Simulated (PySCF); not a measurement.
**AgH (SMILES [AgH]): B2PLYP/STO-3G**

What is the vertical ionisation energy of AgH at B2PLYP/STO-3G? Input form: a Python script.

The results are computed with PySCF 2.14.0.

9 further runs of the same task are left out: 1 that didn't finish, 8 set aside as unsound or not needed.

## (1) The structure to begin with

AgH has 2 atoms, charge 0, and is taken as a singlet. SMILES: `[AgH]`. The bond length is the measured one.

Bond lengths: Ag1–H2 1.618 Å.

## (2) A single-point energy at B2PLYP/STO-3G

Contents of calc.py:

```python
from pyscf import gto, dft, mp

system = gto.M(
    atom=[
    ('Ag', (0.000000, 0.000000, 0.000000)),
    ('H', (0.000000, 0.000000, 1.618100)),
],
    max_memory=1860,
    verbose=3,
    basis='sto-3g',
    charge=0,
    spin=0,
)

mf = dft.RKS(system, xc='0.53*HF + 0.47*B88, 0.73*LYP')
mf.grids.level = 5
mf.conv_tol = 1e-10
mf.kernel()
if not mf.converged:
    mf = mf.newton().run(mf.mo_coeff, mf.mo_occ)

pt = mp.MP2(mf, frozen=14).run()
e_tot = mf.e_tot + 0.27 * pt.e_corr
print('PT2 part  %.8f' % (0.27 * pt.e_corr))
print('E(%s) = %.9f' % ('B2PLYP', e_tot))
```

On the command line:

```sh
$ OMP_NUM_THREADS=1 python calc.py
```

The log of the run:

```text
converged SCF energy = -5148.53314627287
E(RMP2) = -5148.594558349  E_corr = -0.0614120761370158
E(SCS-RMP2) = -5148.60465186887  E_corr = -0.0715055960051053
PT2 part  -0.01658126
E(B2PLYP) = -5148.549727533
```

It took 2.2 s on 1 thread of Arm Neoverse V1, shared host; peak memory 0.21 GiB.

## (3) The doublet cation, same level

Contents of run.py:

```python
from pyscf import gto, dft, mp

molecule = gto.Mole()
molecule.atom = '''
Ag       0.000000       0.000000       0.000000
H        0.000000       0.000000       1.618100
'''
molecule.max_memory = 1860
molecule.verbose = 4
molecule.basis = 'sto-3g'
molecule.charge = 1
molecule.spin = 1
molecule.build()

mf = dft.UKS(molecule, xc='0.53*HF + 0.47*B88, 0.73*LYP')
mf.conv_tol = 1e-10
mf.grids.level = 5
mf.kernel()
if not mf.converged:
    mf = mf.newton().run(mf.mo_coeff, mf.mo_occ)

pt = mp.MP2(mf, frozen=14).run()
e_final = mf.e_tot + 0.27 * pt.e_corr
print('PT2 part  %.8f' % (0.27 * pt.e_corr))
print('E = %.10f Eh' % e_final)
```

On the command line:

```sh
$ OMP_NUM_THREADS=1 python run.py
```

The log of the run:

```text
PySCF version 2.14.0

[INPUT] num. atoms = 2
[INPUT] num. electrons = 47
[INPUT] charge = 1
[INPUT] spin (= nelec alpha-beta = 2S) = 1
[INPUT] symmetry False subgroup None
[INPUT] Mole.unit = angstrom
[INPUT] Symbol           X                Y                Z      unit          X                Y                Z       unit  Magmom
[INPUT]  1 Ag     0.000000000000   0.000000000000   0.000000000000 AA    0.000000000000   0.000000000000   0.000000000000 Bohr   0.0
[INPUT]  2 H      0.000000000000   0.000000000000   1.618100000000 AA    0.000000000000   0.000000000000   3.057765842159 Bohr   0.0

nuclear repulsion = 15.3706995323157
number of shells = 12
number of NR pGTOs = 84
number of NR cGTOs = 28
basis = sto-3g
ecp = {}

******** <class 'pyscf.dft.uks.UKS'> ********
method = UKS
initial guess = minao
damping factor = 0
level_shift factor = 0
DIIS = <class 'pyscf.scf.diis.CDIIS'>
diis_start_cycle = 1
diis_space = 8
diis_damp = 0
SCF conv_tol = 1e-10
SCF conv_tol_grad = None
SCF max_cycles = 50
direct_scf = True
direct_scf_tol = 1e-13
number electrons alpha = 24  beta = 23
XC library pyscf.dft.libxc version 7.0.0
    S. Lehtola, C. Steigemann, M. J.T. Oliveira, and M. A.L. Marques.,  SoftwareX 7, 1–5 (2018)
XC functionals = 0.53*HF + 0.47*B88, 0.73*LYP
    A. D. Becke.,  Phys. Rev. A 38, 3098 (1988)
    C. Lee, W. Yang, and R. G. Parr.,  Phys. Rev. B 37, 785 (1988)
    B. Miehlich, A. Savin, H. Stoll, and H. Preuss.,  Chem. Phys. Lett. 157, 200 (1989)
radial grids:
    Treutler-Ahlrichs [JCP 102, 346 (1995); DOI:10.1063/1.469408] (M4) radial grids

becke partition: Becke, JCP 88, 2547 (1988); DOI:10.1063/1.454033
pruning grids: <function nwchem_prune>
grids dens level: 5
symmetrized grids: False
atomic radii adjust function: <function treutler_atomic_radii_adjust>
small_rho_cutoff = 0
Set gradient conv threshold to 1e-05
tot grids = 71736
init E= -5136.70299771297
[... the frontier-level lines of each cycle are left out ...]


cycle= 1 E= -5148.32381428239  delta_E= -11.6  |g|= 0.0851  |ddm|= 1.13
cycle= 2 E= -5148.33781903835  delta_E= -0.014  |g|= 0.0417  |ddm|= 0.249
cycle= 3 E= -5148.34120976862  delta_E= -0.00339  |g|= 0.0207  |ddm|= 0.113
cycle= 4 E= -5148.34307375084  delta_E= -0.00186  |g|= 0.0108  |ddm|= 0.0932
cycle= 5 E= -5148.34367390432  delta_E= -0.0006  |g|= 0.00356  |ddm|= 0.0747
cycle= 6 E= -5148.34372595622  delta_E= -5.21e-05  |g|= 0.00117  |ddm|= 0.0218
cycle= 7 E= -5148.34373037382  delta_E= -4.42e-06  |g|= 0.000324  |ddm|= 0.00784
cycle= 8 E= -5148.34373085236  delta_E= -4.79e-07  |g|= 0.000131  |ddm|= 0.00194
cycle= 9 E= -5148.34373097694  delta_E= -1.25e-07  |g|= 2.05e-05  |ddm|= 0.0015
cycle= 10 E= -5148.34373097994  delta_E= -3e-09  |g|= 7.55e-06  |ddm|= 0.000218
cycle= 11 E= -5148.34373098012  delta_E= -1.79e-10  |g|= 7.52e-07  |ddm|= 5.28e-05
cycle= 12 E= -5148.34373098012  delta_E= -1.82e-12  |g|= 2.13e-07  |ddm|= 4.9e-06
Extra cycle  E= -5148.34373098012  delta_E= -1.82e-12  |g|= 1.02e-07  |ddm|= 6.91e-07
converged SCF energy = -5148.34373098012  <S^2> = 0.7682933  2S+1 = 2.0182104

******** <class 'pyscf.mp.ump2.UMP2'> ********
nocc = (np.int64(10), np.int64(9)), nmo = (14, 14)
frozen orbitals 14
E(UMP2) = -5148.36932531084  E_corr = -0.0255943307248972
E(SCS-UMP2) = -5148.37356281862  E_corr = -0.0298318384958881
E_corr(same-spin) = -0.00101695196998678
E_corr(oppo-spin) = -0.0245773787549104
PT2 part  -0.00691047
E = -5148.3506414494 Eh
```

It took 3.9 s on 1 thread of Arm Neoverse V1, shared host; peak memory 0.2 GiB.

## (4) Results

At B2PLYP/STO-3G, 14 core orbitals frozen:

| quantity | value |
| --- | --- |
| singlet AgH: total energy | -5148.54973 Eh |
| singlet AgH: dipole moment (SCF part) | 1.61 D |
| singlet AgH: HOMO energy (SCF part's orbitals) | -4.20 eV |
| singlet AgH: LUMO energy (SCF part's orbitals) | 1.92 eV |
| singlet AgH: HOMO–LUMO gap (SCF part's orbitals) | 6.12 eV |
| doublet cation: total energy | -5148.35064 Eh |
| doublet cation: HOMO energy (SCF part's orbitals) (highest over α and β) | -13.20 eV |
| doublet cation: LUMO energy (SCF part's orbitals) (lowest over α and β) | -7.14 eV |
| doublet cation: ⟨S²⟩ | 0.768 |
| vertical ionisation energy (to the doublet cation) | 5.417 eV |

**Reading.** Removing an electron at fixed nuclei costs 5.42 eV (523 kJ/mol). The negative HOMO energy of the first species, 4.20 eV, lies 1.22 eV below that difference. In a minimal basis such a difference can be off by several eV, whatever the method. Relativity is left out (singlet AgH) although the molecule holds a heavy atom. Relativity is left out (doublet cation) although the molecule holds a heavy atom.
